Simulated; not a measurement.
**CH₇AlB₂ (SMILES B[B](C)[AlH2]): single points off equilibrium**

A test off equilibrium: a structure displaced at random from a GFN2-xTB minimum is computed at several levels, and each is set against CCSD(T).

Program: an electronic-structure code, Gaussian basis. Level of theory: single points in def2-TZVPP. These are calculated values, not measurements.

Cores are frozen in the correlated methods. B3LYP uses VWN-RPA correlation.

## (1) The starting structure

SMILES `B[B](C)[AlH2]`, 11 atoms, charge 0, spin multiplicity 1.

Atoms are counted from 1 here; the program's logs count them from 0.

Bond lengths: B1–B2 1.734 Å, B1–H5 1.113 Å, B1–H6 1.161 Å, B2–C3 1.634 Å, B2–Al4 2.136 Å, C3–H7 1.311 Å, C3–H8 1.116 Å, C3–H9 1.266 Å, Al4–H10 1.667 Å, Al4–H11 1.466 Å. Angles: B2–B1–H5 116.8°, B2–B1–H6 127.5°, H5–B1–H6 113.7°, B1–B2–C3 120.4°, B1–B2–Al4 132.6°, C3–B2–Al4 106.4°, B2–C3–H7 104.7°, B2–C3–H8 138.4°, B2–C3–H9 116.2°, H7–C3–H8 99.8°, H7–C3–H9 95.4°, H8–C3–H9 94.0°, B2–Al4–H10 114.2°, B2–Al4–H11 120.1°, H10–Al4–H11 125.1°.

Geometry (Å):

```xyz
11
CH7AlB2
B    -0.4251    1.9923    0.2770
B    -0.0674    0.3348   -0.0836
C     0.2859   -0.7154    1.1168
Al    0.2792   -0.7051   -1.9168
H    -1.4998    2.2635    0.3804
H     0.2780    2.9089    0.1589
H    -0.8641   -1.2601    1.4316
H     0.7718   -0.7020    2.1211
H     0.8395   -1.7981    0.7659
H     0.4604   -2.3531   -1.7445
H     0.1557   -0.0007   -3.1960
```

## (2) CCSD(T)/def2-TZVPP

run/in.yaml

```yaml
crystal:
  periodic: [false, false, false]
  atoms:
    - {symbol: B, position_ang: [-0.425100, 1.992300, 0.277000]}
    - {symbol: B, position_ang: [-0.067400, 0.334800, -0.083600]}
    - {symbol: C, position_ang: [0.285900, -0.715400, 1.116800]}
    - {symbol: Al, position_ang: [0.279200, -0.705100, -1.916800]}
    - {symbol: H, position_ang: [-1.499800, 2.263500, 0.380400]}
    - {symbol: H, position_ang: [0.278000, 2.908900, 0.158900]}
    - {symbol: H, position_ang: [-0.864100, -1.260100, 1.431600]}
    - {symbol: H, position_ang: [0.771800, -0.702000, 2.121100]}
    - {symbol: H, position_ang: [0.839500, -1.798100, 0.765900]}
    - {symbol: H, position_ang: [0.460400, -2.353100, -1.744500]}
    - {symbol: H, position_ang: [0.155700, -0.000700, -3.196000]}
basis:
  gaussian: {orbitals: def2-TZVPP}
correlation: {method: ccsd_t}
```

On the command line:

```bash
dft run in.yaml --threads 8 --pin off --events-out ev --progress --plain --max-ram 10444MiB
```

The program printed:

```text
Functional definition: HF
  name "HF"
  cite "Fock, Z. Phys. 61, 126 (1930) doi:10.1007/BF01340294"
  parent pbe
  exchange = exact_x
  correlation = 0
1353 factors; integrals over basis functions are off by at most 1.3e-3 eV
mean field evaluation 1: about -9061.8392 eV, gradient 2.6e1 eV
mean field evaluation 2: about -9061.9612 eV, gradient 2.6e1 eV
mean field evaluation 4: about -9064.7899 eV, gradient 3.6e0 eV
mean field evaluation 8: about -9064.8634 eV, gradient 2.6e-1 eV
mean field evaluation 16: about -9064.8645 eV, gradient 1.6e-6 eV
mean field -9064.86445529 eV, -333.1276243460 hartree, gradient 1.6e-6 eV, S^2 0.000000; 0 other end points of the search recorded, 0 dependent functions left out
8 core orbitals not correlated: weight in the atoms' cores, before any rotation towards them, 1.000 or more for the frozen orbitals, at most 0.000 for the correlated occupied ones
reference -9064.86445529 eV, -333.1276243460 hartree; 10, 10 occupied and 215, 215 virtual orbitals, 1353 factors
second order -12.47697477 eV of doubles, -0.00000000 eV of singles
cycle   1  -13.56978448 eV  change    -1.1e0 eV  update   9.2e-2
cycle   2  -14.04742762 eV  change   -4.8e-1 eV  update   3.1e-2
cycle   3  -14.11562047 eV  change   -6.8e-2 eV  update   1.3e-2
cycle   4  -14.11101972 eV  change    4.6e-3 eV  update   4.4e-3
cycle   5  -14.11045668 eV  change    5.6e-4 eV  update   2.0e-3
cycle   6  -14.11021672 eV  change    2.4e-4 eV  update   8.4e-4
cycle   7  -14.11009254 eV  change    1.2e-4 eV  update   3.6e-4
cycle   8  -14.11016941 eV  change   -7.7e-5 eV  update   1.7e-4
cycle   9  -14.11019841 eV  change   -2.9e-5 eV  update   7.4e-5
cycle  10  -14.11015840 eV  change    4.0e-5 eV  update   3.9e-5
cycle  11  -14.11016603 eV  change   -7.6e-6 eV  update   2.0e-5
perturbative correction -0.52684568 eV, -0.0193612216 hartree
Total energy: -9079.50146699 eV, -333.6655246048 hartree
```

Run time: 39 s. Hardware: 8 threads of Arm Neoverse N1, shared host; peak memory 4 GiB.

## (3) PBE0-D4/def2-TZVPP

run/in.yaml: that of step 2 with these lines changed.

```diff
@@ -16,2 +16,3 @@
   gaussian: {orbitals: def2-TZVPP}
-correlation: {method: ccsd_t}
+hamiltonian: {xc: pbe0, dispersion: d4}
+output: {forces: true, orbitals: {seedname: orbitals}}
```

On the command line:

```bash
dft run in.yaml --threads 8 --pin off --events-out ev --progress --plain --max-ram 10444MiB
```

The program printed (excerpt; [...] marks lines left out):

```text
Functional definition: PBE0
  name "PBE0"
  cite "Adamo & Barone, J. Chem. Phys. 110, 6158 (1999) doi:10.1063/1.478522"
  cite "Perdew, Burke & Ernzerhof, Phys. Rev. Lett. 77, 3865 (1996) doi:10.1103/PhysRevLett.77.3865"
  parent pbe
[...]
1231 factors; their error is unknown
[...]
mean field -9091.12313664 eV, -334.0926130869 hartree, gradient 2.9e-5 eV, S^2 0.000000; 0 other end points of the search recorded, 0 dependent functions left out
[...]
reference -9091.12317847 eV, -334.0926146242 hartree; 18, 18 occupied and 215, 215 virtual orbitals, 1231 factors
Total energy: -9091.28293133 eV, -334.0984854335 hartree
Atom 0 at    -0.425100     1.992300     0.277000 Å, force     1.582472    -2.870911    -1.414929 eV/Å
Atom 1 at    -0.067400     0.334800    -0.083600 Å, force     0.813140     0.862948     2.506641 eV/Å
Atom 2 at     0.285900    -0.715400     1.116800 Å, force    -1.325328    -5.022481     0.004110 eV/Å
Atom 3 at     0.279200    -0.705100    -1.916800 Å, force    -0.450673    -1.525957     1.799453 eV/Å
Atom 4 at    -1.499800     2.263500     0.380400 Å, force    -2.478185     0.595222     0.539431 eV/Å
Atom 5 at     0.278000     2.908900     0.158900 Å, force     0.878730     0.554192     0.153471 eV/Å
Atom 6 at    -0.864100    -1.260100     1.431600 Å, force     2.860948     1.674045    -1.076640 eV/Å
Atom 7 at     0.771800    -0.702000     2.121100 Å, force    -0.507759     1.366777    -0.588854 eV/Å
Atom 8 at     0.839500    -1.798100     0.765900 Å, force    -1.501682     2.754426     0.290911 eV/Å
Atom 9 at     0.460400    -2.353100    -1.744500 Å, force     0.044289     0.825989    -0.234451 eV/Å
Atom 10 at     0.155700    -0.000700    -3.196000 Å, force     0.084049     0.785750    -1.979144 eV/Å
Dipole moment:     0.061694    -0.060233     0.094246 e Å
```

It took 2.7 s on 8 threads of Arm Neoverse N1, shared host; peak memory 0.56 GiB.

## (4) wB97M-V/def2-TZVPP

run/in.yaml: that of step 3 with these lines changed.

```diff
@@ -16,3 +16,3 @@
   gaussian: {orbitals: def2-TZVPP}
-hamiltonian: {xc: pbe0, dispersion: d4}
-output: {forces: true, orbitals: {seedname: orbitals}}
+hamiltonian: {xc: {name: wB97M-V}}
+output: {forces: true}
```

On the command line:

```bash
dft run in.yaml --threads 8 --pin off --events-out ev --progress --plain --max-ram 10444MiB
```

The program printed (excerpt; [...] marks lines left out):

```text
Functional definition: wB97M-V
  name "wB97M-V"
  cite "Mardirossian & Head-Gordon, J. Chem. Phys. 144, 214110 (2016) doi:10.1063/1.4952647"
  cite "Becke, J. Chem. Phys. 107, 8554 (1997) doi:10.1063/1.475007"
  cite "Vydrov & Van Voorhis, J. Chem. Phys. 133, 244103 (2010) doi:10.1063/1.3521275"
  # Of w^i u^j: cxij and so on, Table III.
[...]
  gx(w, u) = 1 - cx + cx01*u + cx10*w
  gss(w, u) = css00 + css04*u^4 + css10*w + css20*w^2 + css43*w^4*u^3
  gos(w, u) = cos00 + cos10*w + (cos20 + cos21*u)*w^2 + (cos60 + cos61*u)*w^6
[...]
      + integral(e_c_pw_mod_opposite_spin*gos(b97_w_opposite, b97_u_opposite)) + vv10(b, c)
1203 factors; their error is unknown
341 factors; integrals over basis functions are off by at most 1.3e-5 eV
[...]
Atom 1 at    -0.067400     0.334800    -0.083600 Å, force     0.833074     0.786788     2.343981 eV/Å
Atom 2 at     0.285900    -0.715400     1.116800 Å, force    -1.314833    -5.108869     0.112408 eV/Å
Atom 3 at     0.279200    -0.705100    -1.916800 Å, force    -0.458873    -1.537044     1.761785 eV/Å
Atom 4 at    -1.499800     2.263500     0.380400 Å, force    -2.304008     0.544290     0.527355 eV/Å
Atom 5 at     0.278000     2.908900     0.158900 Å, force     0.789650     0.423265     0.173138 eV/Å
Atom 6 at    -0.864100    -1.260100     1.431600 Å, force     2.910636     1.706055    -1.095351 eV/Å
Atom 7 at     0.771800    -0.702000     2.121100 Å, force    -0.537797     1.352318    -0.661153 eV/Å
Atom 8 at     0.839500    -1.798100     0.765900 Å, force    -1.527324     2.821953     0.317196 eV/Å
Atom 9 at     0.460400    -2.353100    -1.744500 Å, force     0.028634     0.964554    -0.252014 eV/Å
Atom 10 at     0.155700    -0.000700    -3.196000 Å, force     0.091907     0.703404    -1.835421 eV/Å
Dipole moment:     0.062462    -0.036320     0.084958 e Å
```

Wall time 7.5 s (8 threads of Arm Neoverse N1, shared host); peak memory 0.75 GiB.

## (5) r2SCAN-D4/def2-TZVPP

run/in.yaml: that of step 4 with these lines changed.

```diff
@@ -16,3 +16,3 @@
   gaussian: {orbitals: def2-TZVPP}
-hamiltonian: {xc: {name: wB97M-V}}
+hamiltonian: {xc: r2scan, dispersion: d4}
 output: {forces: true}
```

On the command line:

```bash
dft run in.yaml --threads 8 --pin off --events-out ev --progress --plain --max-ram 10444MiB
```

The program printed (excerpt; [...] marks lines left out):

```text
Functional definition: r2SCAN
  name "r2SCAN"
  cite "Furness, Kaplan, Ning, Perdew & Sun, J. Phys. Chem. Lett. 11, 8208 (2020) doi:10.1021/acs.jpclett.0c02405"
  cite "Furness, Kaplan, Ning, Perdew & Sun, J. Phys. Chem. Lett. 11, 9248 (2020) doi:10.1021/acs.jpclett.0c03077"
  parent r2scan
[...]
1200 factors; their error is unknown
[...]
mean field -9095.23473932 eV, -334.2437116985 hartree, gradient 5.1e-5 eV, S^2 0.000000; 0 other end points of the search recorded, 0 dependent functions left out
[...]
reference -9095.23475612 eV, -334.2437123160 hartree; 18, 18 occupied and 215, 215 virtual orbitals, 1200 factors
Total energy: -9095.28180895 eV, -334.2454414754 hartree
Atom 0 at    -0.425100     1.992300     0.277000 Å, force     1.604727    -2.943224    -1.421349 eV/Å
Atom 1 at    -0.067400     0.334800    -0.083600 Å, force     0.752765     0.997318     2.495566 eV/Å
Atom 2 at     0.285900    -0.715400     1.116800 Å, force    -1.265307    -4.956239     0.009829 eV/Å
Atom 3 at     0.279200    -0.705100    -1.916800 Å, force    -0.454695    -1.538295     1.764248 eV/Å
Atom 4 at    -1.499800     2.263500     0.380400 Å, force    -2.446159     0.598781     0.529189 eV/Å
Atom 5 at     0.278000     2.908900     0.158900 Å, force     0.848131     0.547595     0.151824 eV/Å
Atom 6 at    -0.864100    -1.260100     1.431600 Å, force     2.822963     1.641259    -1.063816 eV/Å
Atom 7 at     0.771800    -0.702000     2.121100 Å, force    -0.515049     1.357001    -0.563148 eV/Å
Atom 8 at     0.839500    -1.798100     0.765900 Å, force    -1.478383     2.678512     0.296288 eV/Å
Atom 9 at     0.460400    -2.353100    -1.744500 Å, force     0.038235     0.842082    -0.240442 eV/Å
Atom 10 at     0.155700    -0.000700    -3.196000 Å, force     0.092772     0.775210    -1.958190 eV/Å
Dipole moment:     0.064129    -0.065600     0.091070 e Å
```

It took 3.3 s on 8 threads of Arm Neoverse N1, shared host; peak memory 0.3 GiB.

## (6) PBE-D4/def2-TZVPP

run/in.yaml: that of step 5 with these lines changed.

```diff
@@ -16,3 +16,3 @@
   gaussian: {orbitals: def2-TZVPP}
-hamiltonian: {xc: r2scan, dispersion: d4}
+hamiltonian: {xc: pbe, dispersion: d4}
 output: {forces: true}
```

On the command line:

```bash
dft run in.yaml --threads 8 --pin off --events-out ev --progress --plain --max-ram 10444MiB
```

The program printed (excerpt; [...] marks lines left out):

```text
Functional definition: PBE
  name "PBE"
  cite "Perdew, Burke & Ernzerhof, Phys. Rev. Lett. 77, 3865 (1996) doi:10.1103/PhysRevLett.77.3865"
  parent pbe
[...]
1200 factors; their error is unknown
[...]
mean field -9089.86070611 eV, -334.0462196208 hartree, gradient 9.5e-6 eV, S^2 0.000000; 0 other end points of the search recorded, 0 dependent functions left out
[...]
reference -9089.86076254 eV, -334.0462216943 hartree; 18, 18 occupied and 215, 215 virtual orbitals, 1200 factors
Total energy: -9090.04805119 eV, -334.0531044255 hartree
Atom 0 at    -0.425100     1.992300     0.277000 Å, force     1.686800    -3.103061    -1.393549 eV/Å
Atom 1 at    -0.067400     0.334800    -0.083600 Å, force     0.676997     1.072814     2.487156 eV/Å
Atom 2 at     0.285900    -0.715400     1.116800 Å, force    -1.249015    -4.649967    -0.159493 eV/Å
Atom 3 at     0.279200    -0.705100    -1.916800 Å, force    -0.415147    -1.483911     1.795006 eV/Å
Atom 4 at    -1.499800     2.263500     0.380400 Å, force    -2.597524     0.636657     0.526497 eV/Å
Atom 5 at     0.278000     2.908900     0.158900 Å, force     0.935345     0.688350     0.120570 eV/Å
Atom 6 at    -0.864100    -1.260100     1.431600 Å, force     2.619953     1.529620    -0.997640 eV/Å
Atom 7 at     0.771800    -0.702000     2.121100 Å, force    -0.404730     1.311136    -0.355854 eV/Å
Atom 8 at     0.839500    -1.798100     0.765900 Å, force    -1.375209     2.465689     0.234208 eV/Å
Atom 9 at     0.460400    -2.353100    -1.744500 Å, force     0.052223     0.686137    -0.202272 eV/Å
Atom 10 at     0.155700    -0.000700    -3.196000 Å, force     0.070306     0.846536    -2.054630 eV/Å
Dipole moment:     0.061090    -0.091767     0.093008 e Å
```

It took 1.9 s on 8 threads of Arm Neoverse N1, shared host; peak memory 0.27 GiB.

## (7) BHLYP-D4/def2-TZVPP

run/in.yaml: that of step 6 with these lines changed.

```diff
@@ -16,3 +16,3 @@
   gaussian: {orbitals: def2-TZVPP}
-hamiltonian: {xc: pbe, dispersion: d4}
+hamiltonian: {xc: {name: BHLYP}, dispersion: d4}
 output: {forces: true}
```

On the command line:

```bash
dft run in.yaml --threads 8 --pin off --events-out ev --progress --plain --max-ram 10444MiB
```

The program printed (excerpt; [...] marks lines left out):

```text
Functional definition: BHLYP
  name "BHLYP"
  cite "Becke, J. Chem. Phys. 98, 1372 (1993) doi:10.1063/1.464304"
  cite "Becke, Phys. Rev. A 38, 3098 (1988) doi:10.1103/PhysRevA.38.3098"
  cite "Lee, Yang & Parr, Phys. Rev. B 37, 785 (1988) doi:10.1103/PhysRevB.37.785"
[...]
1357 factors; their error is unknown
[...]
mean field -9096.41438501 eV, -334.2870628781 hartree, gradient 1.0e-5 eV, S^2 0.000000; 0 other end points of the search recorded, 0 dependent functions left out
[...]
reference -9096.41460688 eV, -334.2870710315 hartree; 18, 18 occupied and 215, 215 virtual orbitals, 1357 factors
Total energy: -9096.65253172 eV, -334.2958146081 hartree
Atom 0 at    -0.425100     1.992300     0.277000 Å, force     1.382168    -2.506102    -1.457026 eV/Å
Atom 1 at    -0.067400     0.334800    -0.083600 Å, force     0.984642     0.710576     2.453822 eV/Å
Atom 2 at     0.285900    -0.715400     1.116800 Å, force    -1.337515    -5.426221     0.301375 eV/Å
Atom 3 at     0.279200    -0.705100    -1.916800 Å, force    -0.504463    -1.571238     1.713020 eV/Å
Atom 4 at    -1.499800     2.263500     0.380400 Å, force    -2.202593     0.525976     0.545934 eV/Å
Atom 5 at     0.278000     2.908900     0.158900 Å, force     0.746776     0.318279     0.203496 eV/Å
Atom 6 at    -0.864100    -1.260100     1.431600 Å, force     3.009923     1.780906    -1.111331 eV/Å
Atom 7 at     0.771800    -0.702000     2.121100 Å, force    -0.632052     1.446494    -0.886768 eV/Å
Atom 8 at     0.839500    -1.798100     0.765900 Å, force    -1.586898     3.010949     0.344367 eV/Å
Atom 9 at     0.460400    -2.353100    -1.744500 Å, force     0.030379     1.039787    -0.292203 eV/Å
Atom 10 at     0.155700    -0.000700    -3.196000 Å, force     0.109634     0.670594    -1.814684 eV/Å
Dipole moment:     0.067285    -0.019543     0.080463 e Å
```

It took 2.8 s on 8 threads of Arm Neoverse N1, shared host; peak memory 0.59 GiB.

## (8) B3LYP-D4/def2-TZVPP

run/in.yaml: that of step 7 with these lines changed.

```diff
@@ -16,3 +16,3 @@
   gaussian: {orbitals: def2-TZVPP}
-hamiltonian: {xc: {name: BHLYP}, dispersion: d4}
+hamiltonian: {xc: {name: B3LYP}, dispersion: d4}
 output: {forces: true}
```

On the command line:

```bash
dft run in.yaml --threads 8 --pin off --events-out ev --progress --plain --max-ram 10444MiB
```

The program printed (excerpt; [...] marks lines left out):

```text
Functional definition: B3LYP
  name "B3LYP"
  cite "Stephens, Devlin, Chabalowski & Frisch, J. Phys. Chem. 98, 11623 (1994) doi:10.1021/j100096a001"
  cite "Becke, Phys. Rev. A 38, 3098 (1988) doi:10.1103/PhysRevA.38.3098"
  cite "Lee, Yang & Parr, Phys. Rev. B 37, 785 (1988) doi:10.1103/PhysRevB.37.785"
  cite "Vosko, Wilk & Nusair, Can. J. Phys. 58, 1200 (1980) doi:10.1139/p80-159"
[...]
1224 factors; their error is unknown
[...]
mean field -9099.03635539 eV, -334.3834185122 hartree, gradient 3.0e-5 eV, S^2 0.000000; 0 other end points of the search recorded, 0 dependent functions left out
[...]
reference -9099.03668550 eV, -334.3834306434 hartree; 18, 18 occupied and 215, 215 virtual orbitals, 1224 factors
Total energy: -9099.33853857 eV, -334.3945235392 hartree
Atom 0 at    -0.425100     1.992300     0.277000 Å, force     1.490303    -2.736718    -1.428609 eV/Å
Atom 1 at    -0.067400     0.334800    -0.083600 Å, force     0.839137     0.903854     2.431676 eV/Å
Atom 2 at     0.285900    -0.715400     1.116800 Å, force    -1.253422    -4.981057     0.103540 eV/Å
Atom 3 at     0.279200    -0.705100    -1.916800 Å, force    -0.463719    -1.527443     1.704583 eV/Å
Atom 4 at    -1.499800     2.263500     0.380400 Å, force    -2.328578     0.563418     0.532891 eV/Å
Atom 5 at     0.278000     2.908900     0.158900 Å, force     0.809719     0.456922     0.170439 eV/Å
Atom 6 at    -0.864100    -1.260100     1.431600 Å, force     2.742605     1.621942    -1.025873 eV/Å
Atom 7 at     0.771800    -0.702000     2.121100 Å, force    -0.518146     1.377240    -0.626143 eV/Å
Atom 8 at     0.839500    -1.798100     0.765900 Å, force    -1.449357     2.694183     0.284855 eV/Å
Atom 9 at     0.460400    -2.353100    -1.744500 Å, force     0.037829     0.894779    -0.257715 eV/Å
Atom 10 at     0.155700    -0.000700    -3.196000 Å, force     0.093629     0.732881    -1.889645 eV/Å
Dipole moment:     0.064854    -0.050294     0.082281 e Å
```

Run time: 2.5 s. Hardware: 8 threads of Arm Neoverse N1, shared host; peak memory 0.56 GiB.

## (9) Side by side

| method | RMS force component (eV/Å) | dipole (D) |
| --- | --- | --- |
| PBE0-D4 | 1.660 | 0.61 |
| wB97M-V | 1.639 | 0.54 |
| r2SCAN-D4 | 1.646 | 0.62 |
| PBE-D4 | 1.610 | 0.69 |
| BHLYP-D4 | 1.690 | 0.51 |
| B3LYP-D4 | 1.616 | 0.56 |

Energy less the free neutral atoms in their ground states at the same level (atoms from separate runs):

```csv
method,rung,energy less atoms (kJ/mol),from CCSD(T) (kJ/mol)
PBE-D4,GGA,-3444.7,-126.8
r2SCAN-D4,meta-GGA,-3436.6,-118.7
PBE0-D4,hybrid,-3414.0,-96.1
B3LYP-D4,hybrid,-3425.0,-107.1
BHLYP-D4,hybrid,-3364.6,-46.7
wB97M-V,range-separated hybrid,-3418.3,-100.4
Hartree-Fock,wavefunction,-2618.7,+699.2
MP2,wavefunction,-3327.1,-9.2
CCSD,wavefunction,-3282.3,+35.6
CCSD(T),wavefunction,-3317.9,0
```

Times, from a shared host:

```csv
method,time
CCSD(T),39 s
PBE0-D4,2.7 s
wB97M-V,7.5 s
r2SCAN-D4,3.3 s
PBE-D4,1.9 s
BHLYP-D4,2.8 s
B3LYP-D4,2.5 s
```

## (10) Results

| quantity | value |
| --- | --- |
| energy less free atoms, CCSD(T)/def2-TZVPP | -3317.9 kJ/mol |
| RMS force component | 1.610 to 1.690 eV/Å over the methods |
| HOMO and LUMO, PBE0-D4 | -6.85 and -2.62 eV |
| T1 diagnostic | 0.013 |

Against CCSD(T) the functionals' energies less atoms differ by -126.8 to -46.7 kJ/mol, PBE-D4 by -126.8 kJ/mol. CCSD(T) in triple zeta still lacks some correlation energy of the bonds, so part of these gaps is its own basis error and they don't rank the functionals. No sound CCSD(T) forces are at hand. Among the functionals the RMS force differs by up to 5 %.
